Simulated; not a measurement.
# CH₅GeN: a spread of methods and bases

How do the results and run time of CH₅GeN respond when the settings are drawn wide?

Method: the settings change from run to run; program: unnamed code, Gaussian basis.

## Step 1: The geometry

The geometry comes from an earlier relaxation with PBE0-D4 in a triple-zeta def2 set; it is a stationary point, not always the lowest conformer.

SMILES `C=[N][GeH3]`, 8 atoms, charge 0, spin multiplicity 1.

Atoms are counted from 1 here; the program's logs count them from 0.

Bond lengths: C1–N2 1.258 Å, C1–H4 1.103 Å, C1–H5 1.097 Å, N2–Ge3 1.863 Å, Ge3–H6 1.546 Å, Ge3–H7 1.534 Å, Ge3–H8 1.534 Å. Angles: N2–C1–H4 125.1°, N2–C1–H5 119.6°, H4–C1–H5 115.3°, C1–N2–Ge3 119.3°, N2–Ge3–H6 110.2°, N2–Ge3–H7 107.5°, N2–Ge3–H8 107.4°, H6–Ge3–H7 110.7°, H6–Ge3–H8 110.7°, H7–Ge3–H8 110.2°.

## Step 2: B97M-V/6-31G

Set apart from the defaults: unrestricted orbitals, relativity set to scalar, the search for lower states set to full.

The input, in.yaml:

```yaml
crystal:
  periodic: [false, false, false]
  atoms:
    - {symbol: C, position_ang: [-0.482639, 1.093725, -0.946071]}
    - {symbol: N, position_ang: [0.211647, 0.044828, -0.948051]}
    - {symbol: Ge, position_ang: [0.441279, -0.900717, 0.640222]}
    - {symbol: H, position_ang: [-0.984701, 1.520004, -0.061811]}
    - {symbol: H, position_ang: [-0.620695, 1.653864, -1.878910]}
    - {symbol: H, position_ang: [-0.310392, -0.196116, 1.793207]}
    - {symbol: H, position_ang: [1.947345, -0.957334, 0.928413]}
    - {symbol: H, position_ang: [-0.109743, -2.315355, 0.417301]}
basis:
  gaussian: {orbitals: 6-31G}
magnetization: {spin_polarized: true, initial_magnetization: 0}
hamiltonian: {xc: {name: B97M-V}, pseudopotentials: {relativity: scalar}}
scf: {lower_state_search: full}
```

Command:

```
> dft run in.yaml --threads 2 --pin off --events-out ev --progress --plain --max-ram 4352MiB
```

What it wrote:

```text
Functional definition: B97M-V
  name "B97M-V"
  cite "Mardirossian & Head-Gordon, J. Chem. Phys. 142, 074111 (2015) doi:10.1063/1.4907719"
  cite "Becke, J. Chem. Phys. 107, 8554 (1997) doi:10.1063/1.475007"
  cite "Vydrov & Van Voorhis, J. Chem. Phys. 133, 244103 (2010) doi:10.1063/1.3521275"
  # Of w^i u^j: cxij and so on, Table III.
  parameter cx00 = 1.000
  parameter cx01 = 1.308
  parameter cx02 = 1.901
  parameter cx10 = 0.416
  parameter cx11 = 3.070
  parameter css00 = 1.000
  parameter css02 = -1.855
  parameter css10 = -5.668
  parameter css32 = -20.497
  parameter css42 = -20.364
  parameter cos00 = 1.000
  parameter cos01 = 1.573
  parameter cos03 = -6.298
  parameter cos10 = 2.535
  parameter cos32 = -6.427
  parameter b = 6.0
  parameter c = 0.01
  gx(w, u) = cx00 + cx01*u + cx02*u^2 + (cx10 + cx11*u)*w
  gss(w, u) = css00 + css02*u^2 + css10*w + (css32*w^3 + css42*w^4)*u^2
  gos(w, u) = cos00 + cos01*u + cos03*u^3 + cos10*w + cos32*w^3*u^2
  exchange = spin_sum(e_x_unif_s*gx(b97_w, b97_u_x))
  correlation = spin_sum(e_c_pw_mod_same_spin*gss(b97_w, b97_u_same))
      + integral(e_c_pw_mod_opposite_spin*gos(b97_w_opposite, b97_u_opposite)) + vv10(b, c)
673 factors; integrals over basis functions are off by at most 4.1e-4 eV
mean field evaluation 1: about -59573.5798 eV, gradient 3.2e1 eV
mean field evaluation 2: about -59573.5675 eV, gradient 3.2e1 eV
mean field evaluation 4: about -59577.6622 eV, gradient 9.6e0 eV
mean field evaluation 8: about -59578.1264 eV, gradient 1.2e-1 eV
mean field -59578.12651013 eV, -2189.4557657429 hartree, gradient 2.1e-5 eV, S^2 0.000000; 0 other end points of the search recorded, 0 dependent functions left out
reference -59578.12656071 eV, -2189.4557676015 hartree; 25, 25 occupied and 32, 32 virtual orbitals, 673 factors
Total energy: -59578.12656071 eV, -2189.4557676015 hartree
Relativity: scalar
```

Wall time 4.5 s (2 threads of Intel Xeon Platinum 8175M at 2.50GHz, shared host); peak memory 0.25 GiB.

⟨S²⟩ 0.000.

## Step 3: SPW92/aug-cc-pVDZ

Set apart from the defaults: high accuracy.

in.yaml, as its differences from that of step 2:

```diff
@@ -12,5 +12,5 @@
 basis:
-  gaussian: {orbitals: 6-31G}
-magnetization: {spin_polarized: true, initial_magnetization: 0}
-hamiltonian: {xc: {name: B97M-V}, pseudopotentials: {relativity: scalar}}
-scf: {lower_state_search: full}
+  gaussian: {orbitals: aug-cc-pVDZ}
+hamiltonian: {xc: {name: SPW92}}
+accuracy: high
+output: {forces: true}
```

The command is unchanged.

What it wrote (excerpt; [...] marks lines left out):

```text
Functional definition: SPW92
  name "SPW92"
  cite "Dirac, Proc. Camb. Phil. Soc. 26, 376 (1930) doi:10.1017/S0305004100016108"
  cite "Slater, Phys. Rev. 81, 385 (1951) doi:10.1103/PhysRev.81.385"
  cite "Perdew & Wang, Phys. Rev. B 45, 13244 (1992) doi:10.1103/PhysRevB.45.13244"
[...]
2573 factors; integrals over basis functions are off by at most 4.6e-9 eV
[...]
mean field -59015.93560971 eV, -2168.7956312189 hartree, gradient 6.4e-8 eV, S^2 0.000000; 0 other end points of the search recorded, 0 dependent functions left out
[...]
reference -59015.93561976 eV, -2168.7956315882 hartree; 25, 25 occupied and 102, 102 virtual orbitals, 2573 factors
Total energy: -59015.93561976 eV, -2168.7956315882 hartree
Atom 0 at    -0.482639     1.093725    -0.946071 Å, force    -0.190210     0.275660     0.036023 eV/Å
Atom 1 at     0.211647     0.044828    -0.948051 Å, force     0.518280    -0.739298    -0.120026 eV/Å
Atom 2 at     0.441279    -0.900717     0.640222 Å, force    -0.000584    -0.011458     0.033019 eV/Å
Atom 3 at    -0.984701     1.520004    -0.061811 Å, force    -0.270186     0.208474     0.530329 eV/Å
Atom 4 at    -0.620695     1.653864    -1.878910 Å, force    -0.050032     0.269206    -0.515270 eV/Å
Atom 5 at    -0.310392    -0.196116     1.793207 Å, force    -0.087801     0.100140     0.086871 eV/Å
Atom 6 at     1.947345    -0.957334     0.928413 Å, force     0.115938    -0.001334    -0.006647 eV/Å
Atom 7 at    -0.109743    -2.315355     0.417301 Å, force    -0.035405    -0.101390    -0.044298 eV/Å
Dipole moment:    -0.146310     0.151266     0.185708 e Å
```

Run time: 9 s. Hardware: 2 threads of Intel Xeon Platinum 8175M at 2.50GHz, shared host; peak memory 0.41 GiB.

Largest force 0.911 eV/Å, dipole 1.35 D.

## Step 4: revPBE0/pcseg-2

This run has coordinates scaled by 1.12, density fitting with cc-pVTZ-jkfit, a grid of angular degree 11, D4 dispersion, the search for lower states set to full.

The input, in.yaml:

```yaml
crystal:
  periodic: [false, false, false]
  atoms:
    - {symbol: C, position_ang: [-0.540556, 1.224972, -1.059599]}
    - {symbol: N, position_ang: [0.237044, 0.050207, -1.061817]}
    - {symbol: Ge, position_ang: [0.494232, -1.008803, 0.717049]}
    - {symbol: H, position_ang: [-1.102865, 1.702404, -0.069228]}
    - {symbol: H, position_ang: [-0.695178, 1.852328, -2.104379]}
    - {symbol: H, position_ang: [-0.347639, -0.219650, 2.008392]}
    - {symbol: H, position_ang: [2.181027, -1.072214, 1.039822]}
    - {symbol: H, position_ang: [-0.122912, -2.593197, 0.467377]}
basis:
  gaussian: {orbitals: pcseg-2, fitting: {mean_field: cc-pVTZ-jkfit}, final_grid: {core_spheres: 5, valence_spheres: 4, degree: 11}}
hamiltonian: {xc: {name: revPBE0}, dispersion: d4}
scf: {lower_state_search: full}
output: {forces: true}
```

The command is unchanged.

What it wrote (excerpt; [...] marks lines left out):

```text
Functional definition: revPBE0
  name "revPBE0"
  cite "Zhang & Yang, Phys. Rev. Lett. 80, 890 (1998) doi:10.1103/PhysRevLett.80.890"
  cite "Adamo & Barone, J. Chem. Phys. 110, 6158 (1999) doi:10.1063/1.478522"
  cite "Perdew, Burke & Ernzerhof, Phys. Rev. Lett. 77, 3865 (1996) doi:10.1103/PhysRevLett.77.3865"
[...]
515 factors; integrals over basis functions are off by at most 8.4e-1 eV
[...]
mean field -59120.48006149 eV, -2172.6375689589 hartree, gradient 6.0e-5 eV, S^2 0.000000; 0 other end points of the search recorded, 0 dependent functions left out
[...]
reference -59120.48014102 eV, -2172.6375718819 hartree; 25, 25 occupied and 148, 148 virtual orbitals, 515 factors
Total energy: -59120.77893022 eV, -2172.6485521824 hartree
Atom 0 at    -0.540556     1.224972    -1.059599 Å, force     2.048920    -3.301883     0.548385 eV/Å
Atom 1 at     0.237044     0.050207    -1.061817 Å, force    -3.465075     4.714102     1.391187 eV/Å
Atom 2 at     0.494232    -1.008803     0.717049 Å, force    -0.250718     0.540348    -0.428894 eV/Å
Atom 3 at    -1.102865     1.702404    -0.069228 Å, force     1.447219    -1.233242    -2.538447 eV/Å
Atom 4 at    -0.695178     1.852328    -2.104379 Å, force     0.538113    -1.831244     2.700497 eV/Å
Atom 5 at    -0.347639    -0.219650     2.008392 Å, force     0.961909    -0.899032    -1.482322 eV/Å
Atom 6 at     2.181027    -1.072214     1.039822 Å, force    -2.019047     0.095271    -0.437841 eV/Å
Atom 7 at    -0.122912    -2.593197     0.467377 Å, force     0.738679     1.915679     0.247435 eV/Å
Dipole moment:    -0.164565     0.168715     0.212744 e Å
```

It took 1.6 s on 2 threads of Intel Xeon Platinum 8175M at 2.50GHz, shared host.

Largest force 6.014 eV/Å, dipole 1.53 D.

## Step 5: wB97M-V/ANO-RCC-VTZP

Set apart from the defaults: atoms shaken by 0.15 Å, high accuracy, the search for lower states set to off.

The input, in.yaml:

```yaml
crystal:
  periodic: [false, false, false]
  atoms:
    - {symbol: C, position_ang: [-0.202623, 1.012982, -0.856907]}
    - {symbol: N, position_ang: [0.052013, 0.123095, -1.257975]}
    - {symbol: Ge, position_ang: [0.625585, -0.890424, 0.768289]}
    - {symbol: H, position_ang: [-1.104522, 1.691477, 0.045358]}
    - {symbol: H, position_ang: [-0.684628, 1.604542, -1.885061]}
    - {symbol: H, position_ang: [-0.193933, -0.348572, 1.797073]}
    - {symbol: H, position_ang: [2.163086, -0.903715, 0.972849]}
    - {symbol: H, position_ang: [-0.055676, -2.211498, 0.578215]}
basis:
  gaussian: {orbitals: ANO-RCC-VTZP}
hamiltonian: {xc: {name: wB97M-V}}
accuracy: high
scf: {lower_state_search: off}
output: {forces: true}
```

Launched as before.

What it wrote (excerpt; [...] marks lines left out):

```text
Functional definition: wB97M-V
  name "wB97M-V"
  cite "Mardirossian & Head-Gordon, J. Chem. Phys. 144, 214110 (2016) doi:10.1063/1.4952647"
  cite "Becke, J. Chem. Phys. 107, 8554 (1997) doi:10.1063/1.475007"
  cite "Vydrov & Van Voorhis, J. Chem. Phys. 133, 244103 (2010) doi:10.1063/1.3521275"
  # Of w^i u^j: cxij and so on, Table III.
[...]
  gx(w, u) = 1 - cx + cx01*u + cx10*w
  gss(w, u) = css00 + css04*u^4 + css10*w + css20*w^2 + css43*w^4*u^3
  gos(w, u) = cos00 + cos10*w + (cos20 + cos21*u)*w^2 + (cos60 + cos61*u)*w^6
[...]
      + integral(e_c_pw_mod_opposite_spin*gos(b97_w_opposite, b97_u_opposite)) + vv10(b, c)
[...]
3325 factors; integrals over basis functions are off by at most 4.0e-9 eV
535 factors; integrals over basis functions are off by at most 1.6e-9 eV
[...]
Total energy: -59708.02020009 eV, -2194.2292708036 hartree
Relativity: scalar
Atom 0 at    -0.202623     1.012982    -0.856907 Å, force   -15.471828    35.514295     9.910736 eV/Å
Atom 1 at     0.052013     0.123095    -1.257975 Å, force    12.031680   -34.352946    -9.180100 eV/Å
Atom 2 at     0.625585    -0.890424     0.768289 Å, force     0.877404    -0.920524    -2.864107 eV/Å
Atom 3 at    -1.104522     1.691477     0.045358 Å, force     2.784538    -1.781868    -0.525877 eV/Å
Atom 4 at    -0.684628     1.604542    -1.885061 Å, force     1.070952     0.686166     1.527344 eV/Å
Atom 5 at    -0.193933    -0.348572     1.797073 Å, force    -0.940054     1.529746     1.444195 eV/Å
Atom 6 at     2.163086    -0.903715     0.972849 Å, force    -0.640611     0.020176    -0.106925 eV/Å
Atom 7 at    -0.055676    -2.211498     0.578215 Å, force     0.287920    -0.695045    -0.205266 eV/Å
Dipole moment:     0.126249    -0.110189     0.393239 e Å
Checks for a lower state left out: stability, starts, cluster_reference, orbital_swaps, neighbouring_geometries, increment
```

It took 5.9 min on 2 threads of Intel Xeon Platinum 8175M at 2.50GHz, shared host; peak memory 1.2 GiB.

Largest force 39.986 eV/Å, dipole 2.05 D.

(Part 1 of 2 ends here.)
